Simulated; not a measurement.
# C (Carbon): vibrational, elastic and dielectric response, part 3 of 3

Aim: for C (Carbon), relax the cell, tighten the relaxation for response calculations, compute the phonons at Γ and, if it has a gap, its response to an electric field and get the elastic tensor.

DFT LDA, scalar-relativistic, plane waves, PAW. Earlier steps stand in the parts before.

### Step 7. Strained cells: the elastic tensor

A COD entry behind a cell of this session may itself be a prediction, so a difference from it is no test against experiment.

File input.yaml:

```yaml
crystal:
  lattice:
    - [2.4832502662, 0.0, 0.0]
    - [-1.2416251331, 2.1505578145, 0.0]
    - [0.0, 0.0, 4.1363099412]
  atoms:
    - { symbol: C, position: [0.3333333333, 0.6666666667, 0.0628348794] }
    - { symbol: C, position: [0.6666666667, 0.3333333333, 0.5628348794] }
    - { symbol: C, position: [0.3333333333, 0.6666666667, 0.4371651206] }
    - { symbol: C, position: [0.6666666667, 0.3333333333, 0.9371651206] }
basis:
  ecutwfc: 420
kpoints:
  mp_grid: { grid: [12, 12, 6] }
hamiltonian:
  xc: lda
scf:
  occupations: { method: fixed }
output:
  forces: true
  stress: true
  eigenvalues: true
elastic:
  mode: relaxed_ion
  stencil: two_point
```

On the command line:

```console
$ dft run input.yaml --threads 1 --pin off --max-ram 2560MiB --backend cpu --events-out ev --progress --plain --runs-dir out
```

Output:

```text
Warning: RAYON_NUM_THREADS=1 ignored (pool sized by the plan → 1); use --threads N
Engine: dft, x86_64-unknown-linux-gnu
Pseudopotentials: kind: paw
Pseudopotential: C, paw, valence charge 4, recommended cutoff 420 eV (normal), C.paw
Functional definition: SPW92
  exchange = slater_x
  correlation = pw_c
Crystal: 4 atoms, lattice volume = 22.089 Å³
Basis set: ecut = 420 eV, 403 PW (Γ)
Bands: 12, of which v1, the nominal top of the filled ones, is band 8 counted from 1 (7 counted from 0)
Symmetry: 24 space group operations
Space group: P63/mmc (ITA 194), of the structure as read, at distance tolerance 2.8e-5 Å
k-points: 76 of 864
Non-local potential: C, projectors of the file, l = 0: 2, l = 1: 2, l = 2: 1
PAW form: soft (Blöchl's): semilocal exchange-correlation on the pseudo side does not see the compensation charge
PAW frozen core: C, regenerated for the run's functional, and the local potential with it (the file was generated under x = pbe(κ = 0.804, μ = 0.2195149727645171), c = pbe(β = 0.06672455060314922))
PAW one-centre angular grid: C, 110 points (default); XC on 64 Gauss nodes
Initial density: superposition of atomic densities (neutral atoms: chi_scale 0, normalization atom), corrected by the library's trained network
Initial wavefunctions: pseudopotential atomic-orbital guess
Functional: x = slater, c = lda
SCF iter   1: F=—  HF=-971.873567 eV  |F-HF|=—  |Δ(HF+E_count)|=         —  Δρ=8.84e-3  dr2=8.26e-3  ethr=1.77e-3  ⟨swp⟩=4.5  Hψ=4683  notcnv=0  defer=120
preconditioner: auto → none  [insulator: Δε(μ)=3.010 eV  Ē_g=17.108 eV  n_scr=2 (ndim 8)  ℏωp=31.6 eV  f_vac=0.000  ε∞_Penn≈4.4]
SCF iter   2: F=—  HF=-971.870648 eV  |F-HF|=—  |Δ(HF+E_count)|=   2.92e-3  Δρ=3.98e-3  dr2=1.42e-3  ethr=5.16e-5  ⟨swp⟩=1.9  Hψ=1649  notcnv=0  defer=139
SCF iter   3: F=—  HF=-971.870111 eV  |F-HF|=—  |Δ(HF+E_count)|=   5.36e-4  Δρ=3.13e-4  dr2=6.95e-6  ethr=8.85e-6  ⟨swp⟩=2.8  Hψ=1585  notcnv=0  defer=147
SCF iter   4: F=—  HF=-971.870110 eV  |F-HF|=—  |Δ(HF+E_count)|=   1.24e-6  Δρ=2.05e-5  dr2=4.04e-8  ethr=4.34e-8  ⟨swp⟩=2.3  Hψ=1308  notcnv=0  defer=8
SCF iter   5: F=—  HF=-971.870111 eV  |F-HF|=—  |Δ(HF+E_count)|=   2.94e-7  Δρ=5.70e-6  dr2=1.65e-9  ethr=2.52e-10  ⟨swp⟩=2.3  Hψ=1495  notcnv=0
SCF iter   6: F=—  HF=-971.870111 eV  |F-HF|=—  |Δ(HF+E_count)|=  5.35e-11  Δρ=3.72e-7  dr2=2.27e-11  ethr=1.03e-11  ⟨swp⟩=2.1  Hψ=1445  notcnv=0
SCF iter   7: F=-971.870111 eV  HF=-971.870111 eV  |F-HF|=1.14e-13  |Δ(HF+E_count)|=  1.01e-11  Δρ=2.08e-8  dr2=6.79e-14  ethr=1.00e-12  ⟨swp⟩=4.6  Hψ=5017  notcnv=0
SCF 1 converged in 7 iterations: F = -971.870111 eV  dr2 = 6.79e-14
relax step   1: F+E_penalty+E_count = -971.87011054 eV  Δ(F+E_penalty+E_count) = +0.000e0 eV  max|allowed force component| = 3.184e-4 eV/Å  Δτ_max = 0.0000 Å  (7 SCF iters, accepted)
Initial density: handed on by an earlier stage of this run
Initial wavefunctions: pseudopotential atomic-orbital guess (no wavefunctions were taken with the density)
iter 1 solved again at ethr=5.36e-9 eV; its pass at ethr=3.10e-3 eV (dr2=8.57e-7 eV) is discarded
SCF iter   1: F=—  HF=-971.870111 eV  |F-HF|=—  |Δ(HF+E_count)|=         —  Δρ=3.49e-6  dr2=2.13e-9  ethr=5.36e-9  ⟨swp⟩=3.2  Hψ=7298  notcnv=0  defer=137
preconditioner: auto → none  [insulator: Δε(μ)=3.024 eV  Ē_g=17.117 eV  n_scr=2 (ndim 8)  ℏωp=31.6 eV  f_vac=0.000  ε∞_Penn≈4.4]
SCF iter   2: F=—  HF=-971.870111 eV  |F-HF|=—  |Δ(HF+E_count)|=   1.67e-9  Δρ=1.09e-6  dr2=2.11e-10  ethr=1.33e-11  ⟨swp⟩=2.4  Hψ=1464  notcnv=0  defer=137
SCF iter   3: F=—  HF=-971.870111 eV  |F-HF|=—  |Δ(HF+E_count)|=  1.08e-10  Δρ=6.13e-8  dr2=1.85e-13  ethr=1.32e-12  ⟨swp⟩=2.1  Hψ=1430  notcnv=0  defer=137
SCF iter   4: F=-971.870111 eV  HF=-971.870111 eV  |F-HF|=2.27e-13  |Δ(HF+E_count)|=  3.41e-13  Δρ=8.80e-9  dr2=4.90e-15  ethr=1.00e-12  ⟨swp⟩=4.4  Hψ=2988  notcnv=0
SCF 2 converged in 4 iterations: F = -971.870111 eV  dr2 = 4.90e-15
relax step   2: F+E_penalty+E_count = -971.87011055 eV  Δ(F+E_penalty+E_count) = -1.990e-9 eV  max|allowed force component| = 1.661e-4 eV/Å  Δτ_max = 0.0000 Å  (4 SCF iters, accepted)
Initial wavefunctions: those handed on with the density
iter 1 solved again at ethr=1.00e-12 eV; its pass at ethr=3.10e-3 eV (dr2=8.76e-11 eV) is discarded
SCF iter   1: F=—  HF=-971.870111 eV  |F-HF|=—  |Δ(HF+E_count)|=         —  Δρ=9.32e-7  dr2=9.38e-11  ethr=1.00e-12  ⟨swp⟩=2.3  Hψ=5382  notcnv=0  defer=17
SCF iter   2: F=—  HF=-971.870111 eV  |F-HF|=—  |Δ(HF+E_count)|=  3.64e-11  Δρ=3.69e-7  dr2=1.20e-11  ethr=5.86e-13 (applied; sched 1.00e-12)  ⟨swp⟩=2.1  Hψ=1417  notcnv=0  defer=17
SCF iter   3: F=—  HF=-971.870111 eV  |F-HF|=—  |Δ(HF+E_count)|=  4.43e-12  Δρ=4.07e-8  dr2=1.06e-13  ethr=7.52e-14 (applied; sched 1.00e-12)  ⟨swp⟩=2.6  Hψ=1488  notcnv=0  defer=17
SCF iter   4: F=-971.870111 eV  HF=-971.870111 eV  |F-HF|=0.00e0  |Δ(HF+E_count)|=  1.14e-13  Δρ=1.04e-9  dr2=8.19e-17  ethr=1.00e-12  ⟨swp⟩=3.5  Hψ=2508  notcnv=0
SCF 3 converged in 4 iterations: F = -971.870111 eV  dr2 = 8.19e-17
relax step   3: F+E_penalty+E_count = -971.87011055 eV  Δ(F+E_penalty+E_count) = -7.433e-10 eV  max|allowed force component| = 1.403e-7 eV/Å  Δτ_max = 0.0000 Å  (4 SCF iters, accepted)
[... from here on, the SCF cycles and remarks between the steps are left out ...]
relax step   1: F+E_penalty+E_count = -971.86982248 eV  Δ(F+E_penalty+E_count) = +0.000e0 eV  max|allowed force component| = 8.576e-3 eV/Å  Δτ_max = 0.0000 Å  (6 SCF iters, accepted)
relax step   2: F+E_penalty+E_count = -971.86982525 eV  Δ(F+E_penalty+E_count) = -2.769e-6 eV  max|allowed force component| = 1.296e-3 eV/Å  Δτ_max = 0.0002 Å  (5 SCF iters, accepted)
relax step   3: F+E_penalty+E_count = -971.86982530 eV  Δ(F+E_penalty+E_count) = -5.127e-8 eV  max|allowed force component| = 8.228e-6 eV/Å  Δτ_max = 0.0000 Å  (4 SCF iters, accepted)
relax step   1: F+E_penalty+E_count = -971.86980157 eV  Δ(F+E_penalty+E_count) = +0.000e0 eV  max|allowed force component| = 8.288e-3 eV/Å  Δτ_max = 0.0000 Å  (6 SCF iters, accepted)
relax step   2: F+E_penalty+E_count = -971.86980419 eV  Δ(F+E_penalty+E_count) = -2.619e-6 eV  max|allowed force component| = 6.277e-5 eV/Å  Δτ_max = 0.0001 Å  (5 SCF iters, accepted)
relax step   3: F+E_penalty+E_count = -971.86980419 eV  Δ(F+E_penalty+E_count) = -1.219e-10 eV  max|allowed force component| = 1.968e-7 eV/Å  Δτ_max = 0.0000 Å  (3 SCF iters, accepted)
relax step   1: F+E_penalty+E_count = -971.86975555 eV  Δ(F+E_penalty+E_count) = +0.000e0 eV  max|allowed force component| = 2.245e-3 eV/Å  Δτ_max = 0.0000 Å  (6 SCF iters, accepted)
relax step   2: F+E_penalty+E_count = -971.86975568 eV  Δ(F+E_penalty+E_count) = -1.343e-7 eV  max|allowed force component| = 2.263e-5 eV/Å  Δτ_max = 0.0000 Å  (4 SCF iters, accepted)
relax step   1: F+E_penalty+E_count = -971.86979437 eV  Δ(F+E_penalty+E_count) = +0.000e0 eV  max|allowed force component| = 1.157e-3 eV/Å  Δτ_max = 0.0000 Å  (6 SCF iters, accepted)
relax step   2: F+E_penalty+E_count = -971.86979439 eV  Δ(F+E_penalty+E_count) = -2.644e-8 eV  max|allowed force component| = 6.048e-4 eV/Å  Δτ_max = 0.0000 Å  (4 SCF iters, accepted)
relax step   3: F+E_penalty+E_count = -971.86979440 eV  Δ(F+E_penalty+E_count) = -9.945e-9 eV  max|allowed force component| = 8.818e-8 eV/Å  Δτ_max = 0.0000 Å  (4 SCF iters, accepted)
relax step   1: F+E_penalty+E_count = -971.87002117 eV  Δ(F+E_penalty+E_count) = +0.000e0 eV  max|allowed force component| = 9.779e-3 eV/Å  Δτ_max = 0.0000 Å  (7 SCF iters, accepted)
relax step   2: F+E_penalty+E_count = -971.87002297 eV  Δ(F+E_penalty+E_count) = -1.792e-6 eV  max|allowed force component| = 4.959e-3 eV/Å  Δτ_max = 0.0001 Å  (4 SCF iters, accepted)
relax step   3: F+E_penalty+E_count = -971.87002359 eV  Δ(F+E_penalty+E_count) = -6.202e-7 eV  max|allowed force component| = 8.023e-6 eV/Å  Δτ_max = 0.0001 Å  (6 SCF iters, accepted)
relax step   1: F+E_penalty+E_count = -971.87002117 eV  Δ(F+E_penalty+E_count) = +0.000e0 eV  max|allowed force component| = 9.779e-3 eV/Å  Δτ_max = 0.0000 Å  (7 SCF iters, accepted)
relax step   2: F+E_penalty+E_count = -971.87002297 eV  Δ(F+E_penalty+E_count) = -1.792e-6 eV  max|allowed force component| = 4.959e-3 eV/Å  Δτ_max = 0.0001 Å  (4 SCF iters, accepted)
SCF iter   1: F=—  HF=-971.870024 eV  |F-HF|=—  |Δ(HF+E_count)|=         —  Δρ=2.82e-5  dr2=8.90e-8  ethr=5.53e-9  ⟨swp⟩=4.4  Hψ=13627  notcnv=0  defer=2
SCF iter   2: F=—  HF=-971.870024 eV  |F-HF|=—  |Δ(HF+E_count)|=   3.67e-8  Δρ=1.09e-5  dr2=1.08e-8  ethr=5.56e-10  ⟨swp⟩=1.9  Hψ=5878  notcnv=0  defer=4
SCF iter   3: F=—  HF=-971.870024 eV  |F-HF|=—  |Δ(HF+E_count)|=   3.92e-9  Δρ=1.22e-6  dr2=8.52e-11  ethr=6.72e-11  ⟨swp⟩=2.5  Hψ=4813  notcnv=0  defer=5
SCF iter   4: F=—  HF=-971.870024 eV  |F-HF|=—  |Δ(HF+E_count)|=  1.07e-11  Δρ=8.99e-8  dr2=1.36e-12  ethr=5.33e-13 (applied; sched 1.00e-12)  ⟨swp⟩=1.5  Hψ=3156  notcnv=0  defer=5
SCF iter   5: F=—  HF=-971.870024 eV  |F-HF|=—  |Δ(HF+E_count)|=  2.27e-13  Δρ=3.55e-8  dr2=4.01e-13  ethr=1.00e-12  ⟨swp⟩=5.0  Hψ=10407  notcnv=0
SCF iter   6: F=-971.870024 eV  HF=-971.870024 eV  |F-HF|=0.00e0  |Δ(HF+E_count)|=  2.27e-13  Δρ=6.87e-9  dr2=1.31e-14  ethr=1.00e-12  ⟨swp⟩=2.5  Hψ=10182  notcnv=0
SCF 26 converged in 6 iterations: F = -971.870024 eV  dr2 = 1.31e-14
relax step   3: F+E_penalty+E_count = -971.87002359 eV  Δ(F+E_penalty+E_count) = -6.202e-7 eV  max|allowed force component| = 8.001e-6 eV/Å  Δτ_max = 0.0001 Å  (6 SCF iters, accepted)
iter 1 solved again at ethr=1.00e-12 eV; its pass at ethr=3.10e-3 eV (dr2=2.52e-14 eV) is discarded
SCF iter   1: F=—  HF=-971.870024 eV  |F-HF|=—  |Δ(HF+E_count)|=         —  Δρ=6.87e-9  dr2=1.30e-14  ethr=1.00e-12  ⟨swp⟩=1.4  Hψ=15865  notcnv=0  defer=1
SCF iter   2: F=-971.870024 eV  HF=-971.870024 eV  |F-HF|=3.41e-13  |Δ(HF+E_count)|=  1.02e-12  Δρ=2.06e-9  dr2=8.62e-16  ethr=1.00e-12  ⟨swp⟩=4.4  Hψ=9369  notcnv=0
SCF 27 converged in 2 iterations: F = -971.870024 eV  dr2 = 8.62e-16
SCF converged after 2 iterations
Free energy (F): -971.870111 eV
Harris-Foulkes:  -971.870111 eV  (|F-HF|=2.27e-13)
Internal energy: -971.870111 eV  (E = F + TS)
E sigma→0 (E₀):  -971.870111 eV
Fermi energy:    13.851567 eV
--- Per-component energies (eV) ---
  E_band       = 71.591544
  E_kinetic    = 372.676383
  E_local      = -246.686773  (includes V_loc(G=0)·N_el)
  E_nonlocal   = 111.584003
  E_hartree    = 53.264281
  E_xc         = -194.388748
  E_vxc        = -242.019701  (∫ρ·V_xc dr)
  E_paw        = -367.356792  (= ΣΔE_a)
  E_vpaw       = -30.490969  (= ΣTr[D̂ρ^β])
  E_aug_tail   = 0.000041  (compensation charges beyond the density's cutoff)
  E_ewald      = -701.213836
  E_core_change = 0.251330  (= ΣΔE_core)
  E_smearing   = -0.000000  (= −TS)
  E_closure    = 0.000000  (closes the sum)
  Σ components = -971.870111   (vs F -971.870111, Δ=0.00e0)
--- Forces (eV/Å), atoms counted from 1 ---
  atom   1  C     -0.00000000    -0.00000000     0.00000030
  atom   2  C     -0.00000000     0.00000000     0.00000030
  atom   3  C     -0.00000000    -0.00000000    -0.00000030
  atom   4  C     -0.00000000     0.00000000    -0.00000030
  max |Σ_I F_I| component: 6.94e-17 eV/Å
--- Stress (GPa, compression-positive) ---
        0.002265       0.000000       0.000000
       -0.000000       0.002265       0.000000
        0.000000       0.000000       0.000504
  P = ⅓ Tr σ = 0.0017 GPa (0.017 kbar)
--- Band table (eV; the first three rows and the last of 76) ---
  k-point 0: bands = ["-8.1613", "-2.3825", "-0.1566", "10.6967", "10.6967", "13.3291", "13.8516", "13.8516", "18.8240", "18.8240", "19.1986", "22.4665"]
  k-point 1: bands = ["-7.9707", "-3.5863", "1.3695", "10.8469", "10.8469", "12.1146", "13.5200", "13.5200", "19.1858", "19.1858", "19.8816", "22.4015"]
  k-point 2: bands = ["-7.4011", "-5.1650", "3.8964", "9.5678", "11.2828", "11.2828", "12.7696", "12.7696", "20.0572", "20.0572", "20.9546", "22.1791"]
  k-point 75: bands = ["0.3044", "0.3044", "1.2356", "1.2356", "4.0045", "4.0045", "9.4334", "9.4334", "21.4989", "21.4989", "22.7823", "22.7823"]
--- Elastic constants: 3 strain directions × 2 members + reference (group order 24) ---
  dense FFT box of the reference and of every strained cell: 18×18×30
  strains applied: 11, 33, 23; error gains: componentwise 1.00 (the most a stress slope's error grows in a printed constant), spectral 1.41 (1 for all six strains in a standard setting)
  reference relaxed by the batch: 3 steps; max|allowed force component| 3.18e-4 eV/Å at the deck's positions, 1.40e-7 at the last accepted step, 3.02e-7 by the solve of record
  largest displacement 4.3e-6 Å; the constants are those of the deck's cell at these positions:
  atoms:
    - { symbol: C, position: [0.3333333333333333, 0.6666666666666666, 0.06283384187076874] }
    - { symbol: C, position: [0.6666666666666666, 0.3333333333333333, 0.5628338418707687] }
    - { symbol: C, position: [0.3333333333333333, 0.6666666666666666, 0.43716615812923126] }
    - { symbol: C, position: [0.6666666666666666, 0.3333333333333333, 0.9371661581292313] }
  C = ∂σ_k/∂η_j (tension-positive GPa; Voigt order 11 22 33 23 13 12):
      1257.730    114.109     20.446      0.000      0.000      0.000
       114.109   1257.730     20.446      0.000      0.000      0.000
        20.445     20.445   1378.365      0.000      0.000      0.000
         0.000      0.000      0.000    475.803      0.000      0.000
         0.000      0.000      0.000      0.000    475.803      0.000
        -0.000      0.000     -0.000      0.000      0.000    571.810
  reference stress σ⁰ (GPa):     -0.002     -0.002     -0.001     -0.000     -0.000     -0.000
  C* (energy form; C + prestress term) asymmetry max|C*_kj − C*_jk| = 7.966e-4 GPa — a small one proves nothing (zero by symmetry where the batch's group is 432, −43m or m−3m); a large one is finite-difference/SCF noise where every solve meets its electron count
  moduli (Voigt/Reuss/Hill, GPa): K = 467.09/467.05/467.07   G = 553.94/544.43/549.19   E = 1183.64   ν = 0.078
  mechanically stable: yes (min eigenvalue of sym C = 475.80 GPa)
  the stresses are not corrected for the forces that the relaxations left standing (`elastic.f_tol`)
  strain η (Voigt 11):  stress-route row diagonal C_11 = 1257.73 GPa, energy-path curvature d²(F+E_count+ΔE)/dδ²/Ω₀ = 1258.64 GPa
         δ    σ_11 (GPa)             F (eV)   n_scf  n_hpsi   n_pw
    -2.000e-3      -2.5340        -971.8698253       2   19999    442   relax 3 steps, max|allowed force component| 8.23e-6 eV/Å
     2.000e-3       2.4970        -971.8698042       2   19973    446   relax 3 steps, max|allowed force component| 1.97e-7 eV/Å
  strain η (Voigt 33):  stress-route row diagonal C_33 = 1378.37 GPa, energy-path curvature d²(F+E_count+ΔE)/dδ²/Ω₀ = 1380.99 GPa
         δ    σ_33 (GPa)             F (eV)   n_scf  n_hpsi   n_pw
    -2.000e-3      -2.7850        -971.8697557       2    8829    442   relax 2 steps, max|allowed force component| 2.26e-5 eV/Å
     2.000e-3       2.7285        -971.8697944       2    8817    446   relax 3 steps, max|allowed force component| 8.82e-8 eV/Å
  strain η (Voigt 23):  stress-route row diagonal C_44 = 475.80 GPa, energy-path curvature d²(F+E_count+ΔE)/dδ²/Ω₀ = 476.37 GPa
         δ    σ_23 (GPa)             F (eV)   n_scf  n_hpsi   n_pw
    -2.000e-3      -0.9516        -971.8700236       2   28248    443   relax 3 steps, max|allowed force component| 8.02e-6 eV/Å
     2.000e-3       0.9516        -971.8700236       2   28250    443   relax 3 steps, max|allowed force component| 8.00e-6 eV/Å
```

Wall time 33 s (1 thread of Intel Xeon Platinum 8488C (Sapphire Rapids), shared host); peak memory 0.39 GiB.

What follows for a polycrystal (Hill averages; density 3.612 g/cm³):

| quantity | value |
| --- | --- |
| bulk modulus B | 467.1 GPa |
| shear modulus G | 549.2 GPa |
| B/G | 0.85 |
| universal anisotropy index | 0.09 |
| sound speeds v_l, v_t | 18223, 12331 m/s |
| Debye temperature Θ | 2266 K |

Young's modulus by Cartesian direction:

```csv
direction,E (GPa)
"(1, 0, 0)",1247
"(0, 1, 0)",1247
"(0, 0, 1)",1378
"(1, 1, 0)",1247
"(1, 0, 1)",1109
"(0, 1, 1)",1109
"(1, 1, 1)",1112
```

### Step 8. Results

What follows sums up all 3 parts. Changes of volume or cell count from the first structure of part 1.

| quantity | value |
| --- | --- |
| relaxed cell | a = 2.483 Å, b = 2.483 Å, c = 4.136 Å, α = 90.00°, β = 90.00°, γ = 120.00° |
| space group (0.01 Å) | P6_3/mmc (No. 194) |
| volume | 5.52 Å³/atom |
| optical modes at Γ | 531 to 1328 cm⁻¹ |
| ε∞, principal values | 5.58, 5.58, 5.89 |
| ε0 with the ions free | 5.6, 5.6, 5.9 |
| mean Born charges | C +0.00 e |
| C11, C12, C44 (relaxed-ion) | 1258, 114, 476 GPa |
| C33, C13, C66 (relaxed-ion) | 1378, 20, 572 GPa |
| B, G, E (Hill) (relaxed-ion) | 467, 549, 1184 GPa |
| Poisson ratio (relaxed-ion) | 0.08 |
| Debye temperature | 2266 K |

What this shows: The cell shrank by 2.6 % in volume on relaxing. The shape changed too: the edges of the input's cell moved by -1.5, -1.5, +0.4 %. All optical modes at Γ are real, so no distortion that keeps the cell lowers the energy to second order; that says nothing of other wave vectors. Of the static screening, 0 % comes from the ions' motion. The log warns that the force constants on this k mesh, and the frequencies and static response formed from them, are not converged. The tensor is positive definite (least eigenvalue 476 GPa), so the crystal resists every homogeneous strain. B/G = 0.85 lies under 1.75, which by Pugh's rule of thumb suggests brittle behaviour; Young's modulus ranges from about 1106 to 1378 GPa with direction.
